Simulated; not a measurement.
# NH3Br (doublet): one geometry, many settings at distance N1–H4 along a hydrogen transfer = 1.708 Å, part 2 of 2

Gaussian basis; the settings change from run to run. The steps go on from the part before.

## 7. BCCD(T) on ROHF/cc-pVDZ

in.yaml reads:

```yaml
crystal:
  periodic: [false, false, false]
  atoms:
    - {symbol: N, position_ang: [-2.680690, -0.005881, -0.009153]}
    - {symbol: H, position_ang: [-2.977970, 0.961952, -0.009152]}
    - {symbol: H, position_ang: [-2.977969, -0.408181, 0.871107]}
    - {symbol: H, position_ang: [-0.972690, -0.005881, -0.009153]}
    - {symbol: Br, position_ang: [0.557310, -0.005880, -0.009153]}
basis:
  gaussian: {orbitals: cc-pVDZ}
magnetization: {spin_polarized: false, initial_magnetization: 1}
correlation: {method: bccd_t, electrons: outside_noble_gas}
scf: {lower_state_search: off}
output: {forces: true}
```

The run is started by

```sh
$ dft run in.yaml --threads 1 --pin off --events-out ev --progress --plain --max-ram 2393MiB
```

Standard output:

```text
Functional definition: HF
  name "HF"
  cite "Fock, Z. Phys. 61, 126 (1930) doi:10.1007/BF01340294"
  parent pbe
  exchange = exact_x
  correlation = 0
these checks for a lower state are left out or cut short: starts, cluster_reference, orbital_swaps, neighbouring_geometries, increment
583 factors; integrals over basis functions are off by at most 1.6e-3 eV
mean field evaluation 1: about -71524.7179 eV, gradient 1.6e1 eV
mean field evaluation 2: about -71524.7182 eV, gradient 1.6e1 eV
mean field evaluation 4: about -71525.8881 eV, gradient 2.3e0 eV
mean field evaluation 8: about -71525.9145 eV, gradient 1.1e-2 eV
mean field -71525.91448504 eV, -2628.5288753191 hartree, gradient 5.7e-6 eV, S^2 0.750000; 0 other end points of the search recorded, 0 dependent functions left out
15 core orbitals not correlated: weight in the atoms' cores, before any rotation towards them, 1.000 or more for the frozen orbitals, at most 0.000 for the correlated occupied ones
reference -71525.91448504 eV, -2628.5288753191 hartree; 8, 7 occupied and 33, 34 virtual orbitals, 583 factors
second order -7.56716027 eV of doubles, -0.07520064 eV of singles
cycle   1  -8.30793267 eV  change   -6.6e-1 eV  update   5.4e-2
cycle   2  -8.49956003 eV  change   -1.9e-1 eV  update   1.9e-2
cycle   3  -8.52451235 eV  change   -2.5e-2 eV  update   9.3e-3
cycle   4  -8.52385356 eV  change    6.6e-4 eV  update   4.8e-3
cycle   5  -8.52324802 eV  change    6.1e-4 eV  update   2.9e-3
cycle   6  -8.52344654 eV  change   -2.0e-4 eV  update   1.7e-3
cycle   7  -8.52360014 eV  change   -1.5e-4 eV  update   1.2e-3
cycle   8  -8.52379546 eV  change   -2.0e-4 eV  update   7.8e-4
cycle   9  -8.52376194 eV  change    3.4e-5 eV  update   4.1e-4
cycle  10  -8.52383981 eV  change   -7.8e-5 eV  update   2.0e-4
cycle  11  -8.52390533 eV  change   -6.6e-5 eV  update   8.8e-5
cycle  12  -8.52389747 eV  change    7.9e-6 eV  update   4.5e-5
cycle  13  -8.52389292 eV  change    4.6e-6 eV  update   2.4e-5
cycle  14  -8.52388655 eV  change    6.4e-6 eV  update   1.3e-5
cycle  15  -8.52388478 eV  change    1.8e-6 eV  update   5.6e-6
cycle  16  -8.52388522 eV  change   -4.4e-7 eV  update   2.6e-6
cycle  17  -8.52388483 eV  change    3.9e-7 eV  update   9.5e-7
perturbative correction -0.15967243 eV, -0.0058678536 hartree
the calculation of the forces begins
Total energy: -71534.59804230 eV, -2628.8479901625 hartree
Atom 0 at    -2.680690    -0.005881    -0.009153 Å, force     1.099799    -0.583967    -0.908952 eV/Å
Atom 1 at    -2.977970     0.961952    -0.009152 Å, force    -0.572659     0.940574     0.181607 eV/Å
Atom 2 at    -2.977969    -0.408181     0.871107 Å, force    -0.572658    -0.225796     0.930956 eV/Å
Atom 3 at    -0.972690    -0.005881    -0.009153 Å, force     1.237500    -0.204051    -0.317609 eV/Å
Atom 4 at     0.557310    -0.005880    -0.009153 Å, force    -1.191983     0.073239     0.113999 eV/Å
Dipole moment:    -0.728295     0.164850     0.256591 e Å
Checks for a lower state left out: starts, cluster_reference, orbital_swaps, neighbouring_geometries, increment
```

It took 9 s on 1 thread of Arm Neoverse V1, shared host.

From the report: correlation -8.6836 eV; largest double amplitude 0.04.

## 8. CISD/cc-pVDZ

Changes to in.yaml since step 7:

```diff
@@ -11,4 +11,2 @@
 magnetization: {spin_polarized: false, initial_magnetization: 1}
-correlation: {method: bccd_t, electrons: outside_noble_gas}
-scf: {lower_state_search: off}
-output: {forces: true}
+correlation: {active_space: {ras: {orbitals: [12, 1, 33], electrons: 25, max_holes: 2, max_particles: 2}, fixed_orbitals: true}}
```

Same command.

Standard output:

```text
Functional definition: HF
  name "HF"
  cite "Fock, Z. Phys. 61, 126 (1930) doi:10.1007/BF01340294"
  parent pbe
  exchange = exact_x
  correlation = 0
583 factors; integrals over basis functions are off by at most 1.6e-3 eV
mean field evaluation 1: about -71524.7179 eV, gradient 1.6e1 eV
mean field evaluation 2: about -71524.7182 eV, gradient 1.6e1 eV
mean field evaluation 4: about -71525.8881 eV, gradient 2.3e0 eV
mean field evaluation 8: about -71525.9145 eV, gradient 1.1e-2 eV
mean field evaluation 16: about -71525.9125 eV, gradient 1.9e-1 eV
mean field -71525.91448504 eV, -2628.5288753191 hartree, gradient 5.7e-6 eV, S^2 0.750000; 2 other end points of the search recorded, 0 dependent functions left out
reference -71525.91448504 eV, -2628.5288753191 hartree; 23, 22 occupied and 33, 34 virtual orbitals, 583 factors
state -71534.00572928 eV, -2628.8262230606 hartree
Total energy: -71534.00572928 eV, -2628.8262230606 hartree
```

Run time: 30 s. Hardware: 1 thread of Arm Neoverse V1, shared host; peak memory 0.25 GiB.

From the report: 202,314 determinants.

## 9. CCSDT/6-31G

Changes to in.yaml since step 8:

```diff
@@ -9,4 +9,7 @@
 basis:
-  gaussian: {orbitals: cc-pVDZ}
+  gaussian: {orbitals: 6-31G}
 magnetization: {spin_polarized: false, initial_magnetization: 1}
-correlation: {active_space: {ras: {orbitals: [12, 1, 33], electrons: 25, max_holes: 2, max_particles: 2}, fixed_orbitals: true}}
+hamiltonian: {xc: {name: PBE}}
+correlation: {method: ccsdt, electrons: outside_noble_gas}
+scf: {lower_state_search: light}
+output: {forces: true}
```

The command is unchanged.

Standard output:

```text
Functional definition: PBE
  name "PBE"
  cite "Perdew, Burke & Ernzerhof, Phys. Rev. Lett. 77, 3865 (1996) doi:10.1103/PhysRevLett.77.3865"
  parent pbe
  parameter kappa = 0.804
  parameter beta = 0.06672455060314922
  exchange = pbe_x(kappa = kappa, mu = beta*pi^2/3)
  correlation = pbe_c(beta = beta)
777 factors; integrals over basis functions are off by at most 1.5e-7 eV
mean field evaluation 1: about -71545.0910 eV, gradient 7.0e1 eV
mean field evaluation 2: about -71545.0798 eV, gradient 7.0e1 eV
mean field evaluation 4: about -71552.0141 eV, gradient 3.8e1 eV
mean field evaluation 8: about -71559.9543 eV, gradient 4.2e0 eV
mean field evaluation 16: about -71560.0285 eV, gradient 3.6e-3 eV
mean field evaluation 32: about -71552.3724 eV, gradient 3.7e1 eV
mean field evaluation 64: about -71557.2121 eV, gradient 4.2e0 eV
mean field evaluation 96: about -71560.0115 eV, gradient 7.5e-1 eV
mean field evaluation 128: about -71558.9385 eV, gradient 1.1e1 eV
mean field -71560.02854612 eV, -2629.7825439404 hartree, gradient 8.8e-6 eV, S^2 0.750000; 9 other end points of the search recorded, 0 dependent functions left out
mean field evaluation 160: about -71511.9083 eV, gradient 1.3e0 eV
15 core orbitals not correlated: weight in the atoms' cores, before any rotation towards them, 1.000 or more for the frozen orbitals, at most 0.000 for the correlated occupied ones
reference -71515.17910143 eV, -2628.1343572482 hartree; 8, 7 occupied and 21, 22 virtual orbitals, 777 factors
second order -4.02674496 eV of doubles, -0.36122386 eV of singles
cycle   1  -4.61643519 eV  change   -2.3e-1 eV  update   6.5e-2
cycle   2  -4.81524544 eV  change   -2.0e-1 eV  update   3.5e-2
cycle   3  -4.95173429 eV  change   -1.4e-1 eV  update   1.4e-2
cycle   4  -4.95203668 eV  change   -3.0e-4 eV  update   5.1e-3
cycle   5  -4.95229812 eV  change   -2.6e-4 eV  update   2.9e-3
cycle   6  -4.95338401 eV  change   -1.1e-3 eV  update   1.7e-3
cycle   7  -4.95382234 eV  change   -4.4e-4 eV  update   9.2e-4
cycle   8  -4.95405801 eV  change   -2.4e-4 eV  update   6.0e-4
cycle   9  -4.95401858 eV  change    3.9e-5 eV  update   3.6e-4
cycle  10  -4.95379508 eV  change    2.2e-4 eV  update   2.2e-4
cycle  11  -4.95384045 eV  change   -4.5e-5 eV  update   1.5e-4
cycle  12  -4.95378067 eV  change    6.0e-5 eV  update   9.6e-5
cycle  13  -4.95386193 eV  change   -8.1e-5 eV  update   6.6e-5
cycle  14  -4.95386382 eV  change   -1.9e-6 eV  update   3.9e-5
cycle  15  -4.95387513 eV  change   -1.1e-5 eV  update   2.0e-5
cycle  16  -4.95388443 eV  change   -9.3e-6 eV  update   1.1e-5
cycle  17  -4.95388368 eV  change    7.5e-7 eV  update   6.0e-6
cycle  18  -4.95388434 eV  change   -6.6e-7 eV  update   3.2e-6
cycle  19  -4.95388408 eV  change    2.6e-7 eV  update   1.7e-6
cycle  20  -4.95388339 eV  change    7.0e-7 eV  update   8.9e-7
cycle  21  -4.95388328 eV  change    1.1e-7 eV  update   5.1e-7
the calculation of the forces begins
Total energy: -71520.13298471 eV, -2628.3164091008 hartree
Atom 0 at    -2.680690    -0.005881    -0.009153 Å, force     0.964208    -0.227333    -0.353846 eV/Å
Atom 1 at    -2.977970     0.961952    -0.009152 Å, force    -0.499363     1.072464    -0.271352 eV/Å
Atom 2 at    -2.977969    -0.408181     0.871107 Å, force    -0.499362    -0.692591     0.862629 eV/Å
Atom 3 at    -0.972690    -0.005881    -0.009153 Å, force     0.308548    -0.212057    -0.330069 eV/Å
Atom 4 at     0.557310    -0.005880    -0.009153 Å, force    -0.274032     0.059517     0.092639 eV/Å
Dipole moment:    -0.841757     0.216608     0.337153 e Å
```

It took 99 s on 1 thread of Arm Neoverse V1, shared host; peak memory 0.97 GiB.

From the report: correlation -4.9539 eV; T1 0.026; largest double amplitude 0.05. The orbitals are Kohn-Sham ones, so correlation energy and T1 don't compare with those on Hartree-Fock orbitals.

## 10. The runs in one table

Where basis and cores are those of an earlier UCCSDT(Q)/cc-pVDZ run (-71534.6302 eV), and the state is the same kind, the miss against it is given.

| level | correlated | functions | energy (eV) | from UCCSDT(Q) (meV) | time |
| --- | --- | --- | --- | --- | --- |
| CCSD(T) on ROHF/6-31G | outside noble gas | 44 | -71520.2703 |  | 2.6 s |
| BCCD(T) on ROHF/STO-3G (beside a point charge) | outside noble gas | 26 | -70753.2418 |  | 0.42 s |
| MP2 on ROHF/cc-pVDZ | outside noble gas | 56 | -71533.5568 | 1073.3 | 1.9 s |
| MP2 on ROHF/cc-pVDZ | outside noble gas | 56 | -71533.5568 | 1073.3 | 2.7 s |
| NEVPT4(SD)(3,4)/STO-3G (excited root 1 of an average, beside a point charge) | all | 26 | -70748.9108 |  | 1.1 s |
| BCCD(T) on ROHF/cc-pVDZ | outside noble gas | 56 | -71534.5980 | 32.1 | 9 s |
| CISD/cc-pVDZ | valence | 56 | -71534.0057 |  | 30 s |
| CCSDT/6-31G (on PBE orbitals) | outside noble gas | 44 | -71520.1330 |  | 99 s |

## 11. Summary of results

This closing draws on all 2 parts.

```
quantity                                                   value
    runs                                                       8
quickest  BCCD(T) on ROHF/STO-3G (beside a point charge), 0.42 s
 slowest                     CCSDT/6-31G (on PBE orbitals), 99 s
```

In words: Total energies in different bases, with other cores or another treatment of relativity can't be set against each other. CCSDT/6-31G (on PBE orbitals) took 236 times as long as BCCD(T) on ROHF/STO-3G (beside a point charge); the jobs differ in more than the method. Among the correlated runs with a miss given, it spans +32 to +1073 meV.
